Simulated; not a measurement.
**CH6OS2Si: reading failed and doubtful runs**

3 inputs were typed for CH6OS2Si. Each is run as it stands; the log then has to tell whether the result can be used.

Program: an electronic-structure code, Gaussian basis. Level of theory: the settings change from run to run. These are calculated values, not measurements.

### Step 1. The geometry

The structure was relaxed beforehand with PBE0-D4 in a triple-zeta def2 set.

SMILES `CSS[SiH2]O`, 11 atoms, charge 0, spin multiplicity 1.

Atoms are counted from 1 here; the program's logs count them from 0.

Bond lengths: C1–S2 1.800 Å, C1–H6 1.089 Å, C1–H7 1.093 Å, C1–H8 1.090 Å, S2–S3 2.064 Å, S3–Si4 2.142 Å, Si4–O5 1.638 Å, Si4–H9 1.481 Å, Si4–H10 1.485 Å, O5–H11 0.960 Å. Angles: S2–C1–H6 110.4°, S2–C1–H7 106.1°, S2–C1–H8 111.0°, H6–C1–H7 109.4°, H6–C1–H8 110.4°, H7–C1–H8 109.4°, C1–S2–S3 102.3°, S2–S3–Si4 93.5°, S3–Si4–O5 112.8°, S3–Si4–H9 107.5°, S3–Si4–H10 107.1°, O5–Si4–H9 106.7°, O5–Si4–H10 110.9°, H9–Si4–H10 111.9°, Si4–O5–H11 115.5°.

### Step 2. Try 1

The input, in.yaml:

```yaml
crystal:
  periodic: [false, false, false]
  atoms:
    - {symbol: C, position_ang: [-0.976442, -0.554030, 1.723756]}
    - {symbol: S, position_ang: [-1.435847, -0.708405, 0.035921]}
    - {symbol: S, position_ang: [-0.986602, 1.279073, -0.496220]}
    - {symbol: Si, position_ang: [1.069105, 0.688643, -1.166828]}
    - {symbol: O, position_ang: [1.017160, -0.344067, -2.433983]}
    - {symbol: H, position_ang: [-1.393101, 0.025960, 2.200856]}
    - {symbol: H, position_ang: [-1.082183, -1.596253, 2.151624]}
    - {symbol: H, position_ang: [0.194774, -0.418030, 1.896566]}
    - {symbol: H, position_ang: [1.652501, 2.194189, -1.744404]}
    - {symbol: H, position_ang: [1.876887, 0.437976, 0.065344]}
    - {symbol: H, position_ang: [0.578833, -1.144693, -2.087357]}
basis:
  gaussian: {orbitals: cc-pVTZ-PP, point_charges: [{charge: -1.00, position_ang: [6.795, -0.632, -0.485]}]}
hamiltonian: {xc: {name: wB97}}
```

Started as:

```sh
> dft run in.yaml --threads 4 --pin off --events-out ev --progress --plain --max-ram 10444MiB
```

The program printed:

```text
Functional definition: wB97
  name "wB97"
  cite "Chai & Head-Gordon, J. Chem. Phys. 128, 084106 (2008) doi:10.1063/1.2834918"
  cite "Becke, J. Chem. Phys. 107, 8554 (1997) doi:10.1063/1.475007"
  parameter omega = 0.4/bohr
  parameter cx1 = 1.13116
  parameter cx2 = -2.74915
  parameter cx3 = 12.0900
  parameter cx4 = -5.71642
  parameter css1 = -2.55352
  parameter css2 = 11.8926
  parameter css3 = -26.9452
  parameter css4 = 17.0927
  parameter cos1 = 3.99051
  parameter cos2 = -17.0066
  parameter cos3 = 1.07292
  parameter cos4 = 8.88211
  # The coefficients of nought are those of the uniform gas.
  exchange = spin_sum(e_x_unif_sr(omega)*poly(b97_u_x, 1, cx1, cx2, cx3, cx4)) + exact_x_lr(omega)
  correlation = spin_sum(e_c_pw_same_spin*poly(b97_u_same, 1, css1, css2, css3, css4))
      + integral(e_c_pw_opposite_spin*poly(b97_u_opposite, 1, cos1, cos2, cos3, cos4))
Error: <dir> the basis set cc-pVTZ-PP has no functions for C
```

Run time: 0.05 s. Hardware: 4 threads of Arm Neoverse V2, shared host.

**Diagnosis.** The program refused the input. The basis set is misnamed or doesn't suit the job. Its coordinates are also moved off the relaxed structure (shortest distance 0.86 Å, against 0.96 Å), and have to be restored too. Fix: name an orbital basis set that the library holds for every element here, and remove the point charge.

### Step 3. Try 2

The input, in.yaml:

```yaml
crystal:
  periodic: [false, false, false]
  atoms:
    - {symbol: C, position_ang: [-1.152419, -0.766852, 2.223554]}
    - {symbol: S, position_ang: [-1.745771, -0.817301, 0.053557]}
    - {symbol: S, position_ang: [-1.263269, 1.601601, -0.703162]}
    - {symbol: Si, position_ang: [1.224826, 1.028921, -1.511223]}
    - {symbol: O, position_ang: [1.271135, -0.350047, -3.023508]}
    - {symbol: H, position_ang: [-1.921293, 0.125751, 2.906284]}
    - {symbol: H, position_ang: [-1.378797, -2.024205, 2.706304]}
    - {symbol: H, position_ang: [0.167396, -0.460089, 2.360795]}
    - {symbol: H, position_ang: [1.960892, 2.585624, -2.189337]}
    - {symbol: Xx, position_ang: [2.153051, 0.415368, -0.024693]}
    - {symbol: H, position_ang: [0.765999, -1.409894, -2.772822]}
basis:
  gaussian: {orbitals: cc-pVTZ-DK, fitting: {mean_field: cc-pVTZ-jkfit}}
hamiltonian: {xc: {name: PBE0-DH}}
scf: {lower_state_search: light}
output: {forces: true}
```

The command is unchanged.

The program printed:

```text
Error: YAML parse error: error: line 13 column 16: `Xx` is not an element symbol (H … Og, case-exact)
  --> <input>:13:16
   |
11 |     - {symbol: H, position_ang: [0.167396, -0.460089, 2.360795]}
12 |     - {symbol: H, position_ang: [1.960892, 2.585624, -2.189337]}
13 |     - {symbol: Xx, position_ang: [2.153051, 0.415368, -0.024693]}
   |                ^ `Xx` is not an element symbol (H … Og, case-exact)
14 |     - {symbol: H, position_ang: [0.765999, -1.409894, -2.772822]}
15 | basis:
   |
```

Run time: 0.05 s. Hardware: 4 threads of Arm Neoverse V2, shared host.

**Diagnosis.** The program refused the input. An element symbol is wrong. Its coordinates are also moved off the relaxed structure (shortest distance 1.20 Å, against 0.96 Å), and have to be restored too. Cure: correct the symbol.

### Step 4. Try 3

The input, in.yaml:

```yaml
crystal:
  periodic: [false, false, false]
  atoms:
    - {symbol: C, position_ang: [-0.921935, -0.613482, 1.778843]}
    - {symbol: S, position_ang: [-1.396617, -0.653841, 0.042846]}
    - {symbol: S, position_ang: [-1.010615, 1.281281, -0.562530]}
    - {symbol: Si, position_ang: [0.979861, 0.823137, -1.208978]}
    - {symbol: O, position_ang: [1.016908, -0.280037, -2.418806]}
    - {symbol: H, position_ang: [-1.537035, 0.100601, 2.325027]}
    - {symbol: H, position_ang: [-1.103038, -1.619364, 2.165043]}
    - {symbol: H, position_ang: [0.133917, -0.368071, 1.888636]}
    - {symbol: H, position_ang: [1.568714, 2.068499, -1.751470]}
    - {symbol: H, position_ang: [1.722441, 0.332295, -0.019754]}
    - {symbol: H, position_ang: [0.612799, -1.127915, -2.218257]}
basis:
  gaussian: {orbitals: def2-TZVP}
magnetization: {spin_polarized: true, initial_magnetization: 2}
hamiltonian: {xc: {name: wPBEh}, pseudopotentials: {relativity: none}}
multiplicity: 3
output: {forces: true}
```

The command is unchanged.

The program printed:

```text
Error: YAML parse error: error: line 19 column 1: unknown field `multiplicity`, expected one of crystal, accuracy, basis, kpoints, hamiltonian, magnetization, projection, total_charge, correlation, batch, efield, external_charges, scf, relax, neb, saddle, md, ramp, phonons, dielectric, real_time, elastic, magnetic_configurations, gw, evaluate, workflow, output, checkpoint, execution
  --> <input>:19:1
   |
17 | magnetization: {spin_polarized: true, initial_magnetization: 2}
18 | hamiltonian: {xc: {name: wPBEh}, pseudopotentials: {relativity: n…
19 | multiplicity: 3
   | ^ unknown field `multiplicity`, expected one of crystal, accuracy, basis, kpoints, hamiltonian, magnetization, projection, total_charge, correlation, batch, efield, external_charges, scf, relax, neb, saddle, md, ramp, phonons, dielectric, real_time, elastic, magnetic_configurations, gw, evaluate, workflow, output, checkpoint, execution
20 | output: {forces: true}
   |
```

It took 0.05 s on 4 threads of Arm Neoverse V2, shared host.

Diagnosis: Refused before any calculation. The input holds a key that doesn't belong there. It also asks for charge 0 and multiplicity 3, another species or state than the molecule above. Cure: remove the key, or spell it as the input reference has it, and set charge and spin to those of the species named.

### Step 5. Summary

| try | level | ended | cause | time |
| --- | --- | --- | --- | --- |
| 1 | wB97/cc-pVTZ-PP | refused | the basis set is misnamed or doesn't suit the job | 0.05 s |
| 2 | PBE0-DH/cc-pVTZ-DK | refused | an element symbol is wrong | 0.05 s |
| 3 | wPBEh/def2-TZVP | refused | the input holds a key that doesn't belong there | 0.05 s |

3 refused. A refusal costs next to no computing time.
